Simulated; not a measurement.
**C₂H₅Cl₂Ga: one molecule under many settings**

How do the results and run time of C₂H₅Cl₂Ga respond when the settings are drawn wide?

Computed with an electronic-structure code, Gaussian basis. Level: the settings change from run to run.

### Step 1. The molecule

The structure was relaxed beforehand with PBE0-D4 in a triple-zeta def2 set.

10 atoms, charge 0, spin multiplicity 1.

Atoms are counted from 1 here; the program's logs count them from 0.

Bond lengths: Cl1–C2 1.767 Å, C2–Cl3 1.825 Å, C2–C4 1.501 Å, C2–H6 1.088 Å, C4–Ga5 2.009 Å, C4–H7 1.093 Å, C4–H8 1.091 Å, Ga5–H9 1.566 Å, Ga5–H10 1.569 Å. Angles: Cl1–C2–Cl3 109.2°, Cl1–C2–C4 112.6°, Cl1–C2–H6 106.5°, Cl3–C2–C4 107.3°, Cl3–C2–H6 104.3°, C4–C2–H6 116.5°, C2–C4–Ga5 104.9°, C2–C4–H7 108.6°, C2–C4–H8 110.2°, Ga5–C4–H7 108.4°, Ga5–C4–H8 115.9°, H7–C4–H8 108.6°, C4–Ga5–H9 119.7°, C4–Ga5–H10 117.8°, H9–Ga5–H10 122.3°.

### Step 2. HF/aug-pcseg-2

This run has charge +1, multiplicity 2, high accuracy.

The input, in.yaml:

```yaml
crystal:
  periodic: [false, false, false]
  atoms:
    - {symbol: Cl, position_ang: [-1.406337, -0.970824, 1.685408]}
    - {symbol: C, position_ang: [-0.040936, -1.081311, 0.569224]}
    - {symbol: Cl, position_ang: [1.430330, -0.331218, 1.345445]}
    - {symbol: C, position_ang: [-0.286969, -0.350324, -0.718755]}
    - {symbol: Ga, position_ang: [0.229228, 1.553706, -0.340039]}
    - {symbol: H, position_ang: [0.207075, -2.137132, 0.487302]}
    - {symbol: H, position_ang: [0.390554, -0.746545, -1.479658]}
    - {symbol: H, position_ang: [-1.313960, -0.507805, -1.050519]}
    - {symbol: H, position_ang: [-0.596632, 2.390687, 0.693798]}
    - {symbol: H, position_ang: [1.387647, 2.180758, -1.192216]}
basis:
  gaussian: {orbitals: aug-pcseg-2}
total_charge: 1
magnetization: {spin_polarized: true, initial_magnetization: 1}
hamiltonian: {xc: {name: HF}}
accuracy: high
output: {forces: true}
```

On the command line:

```
dft run in.yaml --threads 4 --pin off --events-out ev --progress --plain --max-ram 10444MiB
```

Standard output (excerpt; [...] marks lines left out):

```text
Functional definition: HF
  name "HF"
  cite "Fock, Z. Phys. 61, 126 (1930) doi:10.1007/BF01340294"
  parent pbe
[...]
5477 factors; integrals over basis functions are off by at most 4.2e-9 eV
[...]
mean field -79473.30532237 eV, -2920.5901016559 hartree, gradient 2.1e-8 eV, S^2 0.765965; 2 other end points of the search recorded, 0 dependent functions left out
[...]
reference -79473.30532237 eV, -2920.5901016559 hartree; 41, 40 occupied and 325, 326 virtual orbitals, 5477 factors
Total energy: -79473.30532237 eV, -2920.5901016559 hartree
Atom 0 at    -1.406337    -0.970824     1.685408 Å, force     0.153303    -0.052507    -0.252283 eV/Å
Atom 1 at    -0.040936    -1.081311     0.569224 Å, force     0.165571     0.535616     1.915474 eV/Å
Atom 2 at     1.430330    -0.331218     1.345445 Å, force    -0.286584     0.069585    -0.419234 eV/Å
Atom 3 at    -0.286969    -0.350324    -0.718755 Å, force    -1.190028    -6.014262    -1.285973 eV/Å
Atom 4 at     0.229228     1.553706    -0.340039 Å, force     1.540760     4.083630     0.975303 eV/Å
Atom 5 at     0.207075    -2.137132     0.487302 Å, force    -0.138358     0.426783    -0.694756 eV/Å
Atom 6 at     0.390554    -0.746545    -1.479658 Å, force     0.261990     1.194401     0.045530 eV/Å
Atom 7 at    -1.313960    -0.507805    -1.050519 Å, force     0.078694     1.164220     0.100095 eV/Å
Atom 8 at    -0.596632     2.390687     0.693798 Å, force    -0.420735    -0.699332    -0.093941 eV/Å
Atom 9 at     1.387647     2.180758    -1.192216 Å, force    -0.164614    -0.708135    -0.290217 eV/Å
Dipole moment:    -0.074878    -0.181000    -0.869161 e Å
```

Run time: 1.7 min. Hardware: 4 threads of Intel Xeon 6975P-C, shared host; peak memory 5.2 GiB.

Largest force 6.264 eV/Å, ⟨S²⟩ 0.766.

### Step 3. RPBE/def2-mTZVPP

This run has atoms shaken by 0.15 Å, the search for lower states set to light.

The input, in.yaml:

```yaml
crystal:
  periodic: [false, false, false]
  atoms:
    - {symbol: Cl, position_ang: [-1.535196, -0.927904, 1.541096]}
    - {symbol: C, position_ang: [-0.021826, -1.269789, 0.768205]}
    - {symbol: Cl, position_ang: [1.275913, -0.404992, 1.123657]}
    - {symbol: C, position_ang: [-0.295200, -0.655404, -0.554903]}
    - {symbol: Ga, position_ang: [0.104349, 1.503649, -0.425769]}
    - {symbol: H, position_ang: [0.067151, -2.213589, 0.681201]}
    - {symbol: H, position_ang: [0.372815, -0.859473, -1.672416]}
    - {symbol: H, position_ang: [-1.205636, -0.708417, -0.912716]}
    - {symbol: H, position_ang: [-0.498993, 2.623964, 0.632643]}
    - {symbol: H, position_ang: [1.269511, 2.289620, -1.293364]}
basis:
  gaussian: {orbitals: def2-mTZVPP}
hamiltonian: {xc: {name: RPBE}}
scf: {lower_state_search: light}
output: {forces: true}
```

Launched as before.

Standard output (excerpt; [...] marks lines left out):

```text
Functional definition: RPBE
  name "RPBE"
  cite "Hammer, Hansen & Nørskov, Phys. Rev. B 59, 7413 (1999) doi:10.1103/PhysRevB.59.7413"
  cite "Perdew, Burke & Ernzerhof, Phys. Rev. Lett. 77, 3865 (1996) doi:10.1103/PhysRevLett.77.3865"
[...]
1557 factors; their error is unknown
[...]
mean field -79571.52351339 eV, -2924.1995536011 hartree, gradient 2.7e-5 eV, S^2 0.000000; 0 other end points of the search recorded, 0 dependent functions left out
[...]
reference -79571.52355788 eV, -2924.1995552364 hartree; 41, 41 occupied and 112, 112 virtual orbitals, 1557 factors
Total energy: -79571.52355788 eV, -2924.1995552364 hartree
Atom 0 at    -1.535196    -0.927904     1.541096 Å, force    -1.848913     0.022776     2.554618 eV/Å
Atom 1 at    -0.021826    -1.269789     0.768205 Å, force    -3.961842     4.671667    -3.489292 eV/Å
Atom 2 at     1.275913    -0.404992     1.123657 Å, force     6.518783     2.445385     4.151490 eV/Å
Atom 3 at    -0.295200    -0.655404    -0.554903 Å, force     4.556857     2.361652    -5.172817 eV/Å
Atom 4 at     0.104349     1.503649    -0.425769 Å, force     0.297355     0.147260     0.306282 eV/Å
Atom 5 at     0.067151    -2.213589     0.681201 Å, force     1.180299    -7.273808     0.077696 eV/Å
Atom 6 at     0.372815    -0.859473    -1.672416 Å, force    -1.084252    -0.122110     3.541063 eV/Å
Atom 7 at    -1.205636    -0.708417    -0.912716 Å, force    -5.168706    -0.892414    -1.678281 eV/Å
Atom 8 at    -0.498993     2.623964     0.632643 Å, force    -0.069807    -0.727738    -0.350900 eV/Å
Atom 9 at     1.269511     2.289620    -1.293364 Å, force    -0.419774    -0.632670     0.060143 eV/Å
Dipole moment:     0.014650    -0.365284    -0.166526 e Å
```

Wall time 0.95 s (4 threads of Intel Xeon 6975P-C, shared host).

Largest force 8.106 eV/Å, dipole 1.93 D.

### Step 4. B97/aug-cc-pVDZ

Set apart from the defaults: charge +1, multiplicity 2.

The input, in.yaml:

```yaml
crystal:
  periodic: [false, false, false]
  atoms:
    - {symbol: Cl, position_ang: [-1.406337, -0.970824, 1.685408]}
    - {symbol: C, position_ang: [-0.040936, -1.081311, 0.569224]}
    - {symbol: Cl, position_ang: [1.430330, -0.331218, 1.345445]}
    - {symbol: C, position_ang: [-0.286969, -0.350324, -0.718755]}
    - {symbol: Ga, position_ang: [0.229228, 1.553706, -0.340039]}
    - {symbol: H, position_ang: [0.207075, -2.137132, 0.487302]}
    - {symbol: H, position_ang: [0.390554, -0.746545, -1.479658]}
    - {symbol: H, position_ang: [-1.313960, -0.507805, -1.050519]}
    - {symbol: H, position_ang: [-0.596632, 2.390687, 0.693798]}
    - {symbol: H, position_ang: [1.387647, 2.180758, -1.192216]}
basis:
  gaussian: {orbitals: aug-cc-pVDZ}
total_charge: 1
magnetization: {spin_polarized: true, initial_magnetization: 1}
hamiltonian: {xc: {name: B97}}
output: {forces: true}
```

Launched as before.

Standard output (excerpt; [...] marks lines left out):

```text
Functional definition: B97
  name "B97"
  cite "Becke, J. Chem. Phys. 107, 8554 (1997) doi:10.1063/1.475007"
[...]
      + integral(e_c_pw_opposite_spin*poly(b97_u_opposite, cos0, cos1, cos2))
1837 factors; integrals over basis functions are off by at most 8.6e-4 eV
[...]
mean field -79561.78298787 eV, -2923.8415958909 hartree, gradient 1.1e-5 eV, S^2 0.754491; 9 other end points of the search recorded, 0 dependent functions left out
[...]
reference -79561.78303500 eV, -2923.8415976226 hartree; 41, 40 occupied and 140, 141 virtual orbitals, 1837 factors
Total energy: -79561.78303500 eV, -2923.8415976226 hartree
Atom 0 at    -1.406337    -0.970824     1.685408 Å, force    -0.275853    -0.301952     0.237405 eV/Å
Atom 1 at    -0.040936    -1.081311     0.569224 Å, force    -0.342668     1.591511     0.936114 eV/Å
Atom 2 at     1.430330    -0.331218     1.345445 Å, force     0.420578     0.199894     0.059941 eV/Å
Atom 3 at    -0.286969    -0.350324    -0.718755 Å, force    -0.528390    -3.295175    -0.472444 eV/Å
Atom 4 at     0.229228     1.553706    -0.340039 Å, force     1.311362     2.168708     0.156554 eV/Å
Atom 5 at     0.207075    -2.137132     0.487302 Å, force     0.102622    -0.637301    -0.490835 eV/Å
Atom 6 at     0.390554    -0.746545    -1.479658 Å, force     0.470675     0.462580    -0.364333 eV/Å
Atom 7 at    -1.313960    -0.507805    -1.050519 Å, force    -0.524626     0.685938    -0.144492 eV/Å
Atom 8 at    -0.596632     2.390687     0.693798 Å, force    -0.611045    -0.445822     0.301027 eV/Å
Atom 9 at     1.387647     2.180758    -1.192216 Å, force    -0.022655    -0.428381    -0.218937 eV/Å
Dipole moment:    -0.118385    -0.183051    -0.582567 e Å
```

It took 20 s on 4 threads of Intel Xeon 6975P-C, shared host; peak memory 1.2 GiB.

Largest force 3.371 eV/Å, ⟨S²⟩ 0.754.

### Step 5. B2PLYP/def2-TZVPD

Set apart from the defaults: high accuracy.

in.yaml, as its differences from that of step 4:

```diff
@@ -14,6 +14,4 @@
 basis:
-  gaussian: {orbitals: aug-cc-pVDZ}
-total_charge: 1
-magnetization: {spin_polarized: true, initial_magnetization: 1}
-hamiltonian: {xc: {name: B97}}
-output: {forces: true}
+  gaussian: {orbitals: def2-TZVPD}
+hamiltonian: {xc: {name: B2PLYP}}
+accuracy: high
```

The command is unchanged.

Standard output (excerpt; [...] marks lines left out):

```text
Functional definition: B2PLYP
  name "B2PLYP"
  cite "Grimme, J. Chem. Phys. 124, 034108 (2006) doi:10.1063/1.2148954"
  cite "Becke, Phys. Rev. A 38, 3098 (1988) doi:10.1103/PhysRevA.38.3098"
  cite "Lee, Yang & Parr, Phys. Rev. B 37, 785 (1988) doi:10.1103/PhysRevB.37.785"
[...]
4317 factors; integrals over basis functions are off by at most 4.7e-9 eV
[...]
mean field -79552.29256996 eV, -2923.4928294654 hartree, gradient 7.0e-8 eV, S^2 0.000000; 0 other end points of the search recorded, 0 dependent functions left out
21 core orbitals not correlated: weight in the atoms' cores, before any rotation towards them, 1.000 or more for the frozen orbitals, at most 0.000 for the correlated occupied ones
reference -79552.29260043 eV, -2923.4928305851 hartree; 20, 20 occupied and 224, 224 virtual orbitals, 4317 factors
second order -31.73548876 eV of doubles, -0.00000000 eV of singles
Total energy: -79560.86118239 eV, -2923.8077201644 hartree
```

It took 16 s on 4 threads of Intel Xeon 6975P-C, shared host; peak memory 2.2 GiB.

### Step 6. B3LYP/ANO-RCC-VTZP

Options: multiplicity 3, restricted open-shell orbitals, density fitting with cc-pVTZ-jkfit, finite nuclei, D3(BJ) with three-body dispersion, high accuracy, the search for lower states set to full.

in.yaml, as its differences from that of step 5:

```diff
@@ -14,4 +14,7 @@
 basis:
-  gaussian: {orbitals: def2-TZVPD}
-hamiltonian: {xc: {name: B2PLYP}}
+  gaussian: {orbitals: ANO-RCC-VTZP, fitting: {mean_field: cc-pVTZ-jkfit}, nuclear_model: gaussian}
+magnetization: {spin_polarized: false, initial_magnetization: 2}
+hamiltonian: {xc: {name: B3LYP}, dispersion: d3bjatm}
 accuracy: high
+scf: {lower_state_search: full}
+output: {forces: true}
```

The command is unchanged.

Standard output (excerpt; [...] marks lines left out):

```text
Functional definition: B3LYP
  name "B3LYP"
  cite "Stephens, Devlin, Chabalowski & Frisch, J. Phys. Chem. 98, 11623 (1994) doi:10.1021/j100096a001"
  cite "Becke, Phys. Rev. A 38, 3098 (1988) doi:10.1103/PhysRevA.38.3098"
  cite "Lee, Yang & Parr, Phys. Rev. B 37, 785 (1988) doi:10.1103/PhysRevB.37.785"
  cite "Vosko, Wilk & Nusair, Can. J. Phys. 58, 1200 (1980) doi:10.1139/p80-159"
[...]
757 factors; integrals over basis functions are off by at most 4.5e-1 eV
[...]
mean field -80173.47341187 eV, -2946.3208043543 hartree, gradient 7.6e-8 eV, S^2 2.000000; 16 other end points of the search recorded, 0 dependent functions left out
[...]
reference -80173.47345545 eV, -2946.3208059555 hartree; 42, 40 occupied and 199, 201 virtual orbitals, 757 factors
Total energy: -80173.99895729 eV, -2946.3401177922 hartree
Relativity: scalar
Atom 0 at    -1.406337    -0.970824     1.685408 Å, force    -0.360637    -0.135129     0.195650 eV/Å
Atom 1 at    -0.040936    -1.081311     0.569224 Å, force     0.153947     0.873405     0.718853 eV/Å
Atom 2 at     1.430330    -0.331218     1.345445 Å, force     0.616881    -0.738426     0.563319 eV/Å
Atom 3 at    -0.286969    -0.350324    -0.718755 Å, force    -0.592704    -3.314167    -0.482813 eV/Å
Atom 4 at     0.229228     1.553706    -0.340039 Å, force     0.593369     3.168909    -0.437813 eV/Å
Atom 5 at     0.207075    -2.137132     0.487302 Å, force     0.006384    -0.158394    -0.423221 eV/Å
Atom 6 at     0.390554    -0.746545    -1.479658 Å, force     0.242853     0.776128    -0.037387 eV/Å
Atom 7 at    -1.313960    -0.507805    -1.050519 Å, force    -0.057003     0.785738     0.084404 eV/Å
Atom 8 at    -0.596632     2.390687     0.693798 Å, force    -0.484987    -0.634078     0.016655 eV/Å
Atom 9 at     1.387647     2.180758    -1.192216 Å, force    -0.118101    -0.623986    -0.197648 eV/Å
Dipole moment:    -0.058037    -0.662681    -0.180448 e Å
```

It took 90 s on 4 threads of Intel Xeon 6975P-C, shared host; peak memory 1.3 GiB.

Largest force 3.401 eV/Å, dipole 3.31 D.

(Continued in part 2 of 2.)
